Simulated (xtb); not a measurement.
# CSeO (carbonyl selenide): PTB

Aim: the response to a field of CSeO (carbonyl selenide). 

The calculation is run with xtb 6.7.1 later snapshot.

## 1. The structure to begin with

CSeO has 3 atoms, charge 0, and is taken as a singlet. As SMILES, `O=C=[Se]`. The shape is that of a PBE0-D4/def2-TZVP optimisation.

Bond lengths: O1–C2 1.149 Å, C2–Se3 1.707 Å. Angles: O1–C2–Se3 180.0°.

## 2. The response to a field at PTB

input.inp reads:

```
$chrg 0
$spin 0
$end
```

mol.xyz reads:

```xyz
3

O     -0.81996000     0.99492000    -0.34652000
C     -0.11412000     0.13848000    -0.04823000
Se     0.93409000    -1.13339000     0.39475000
```

The run is started by

```
xtb mol.xyz -I input.inp --ptb --alpha -P 1 > out.txt
```

What values should one expect? Wanted: dipole moment; HOMO energy; LUMO energy; HOMO–LUMO gap; mean static polarisability.

Computed results:

Level: PTB.

| quantity | value |
| --- | --- |
| dipole moment | 0.91 D |
| HOMO energy | -9.72 eV |
| LUMO energy | 2.17 eV |
| HOMO–LUMO gap | 11.89 eV |
| mean static polarisability | 32.5 bohr³ |

What this shows: The measured dipole moment is 0.75 D (NIST CCCBDB); the computed value is 0.16 D (21 %) too high.

**Sources of the measured values.**

NIST CCCBDB quotes, for the gas: dipole moment 0.75 D.

Time and hardware: the xtb run behind this (3 atoms in its input) took 0.03 s of wall time on one thread of Arm Neoverse N1. The host was shared with other jobs, which can slow a run.
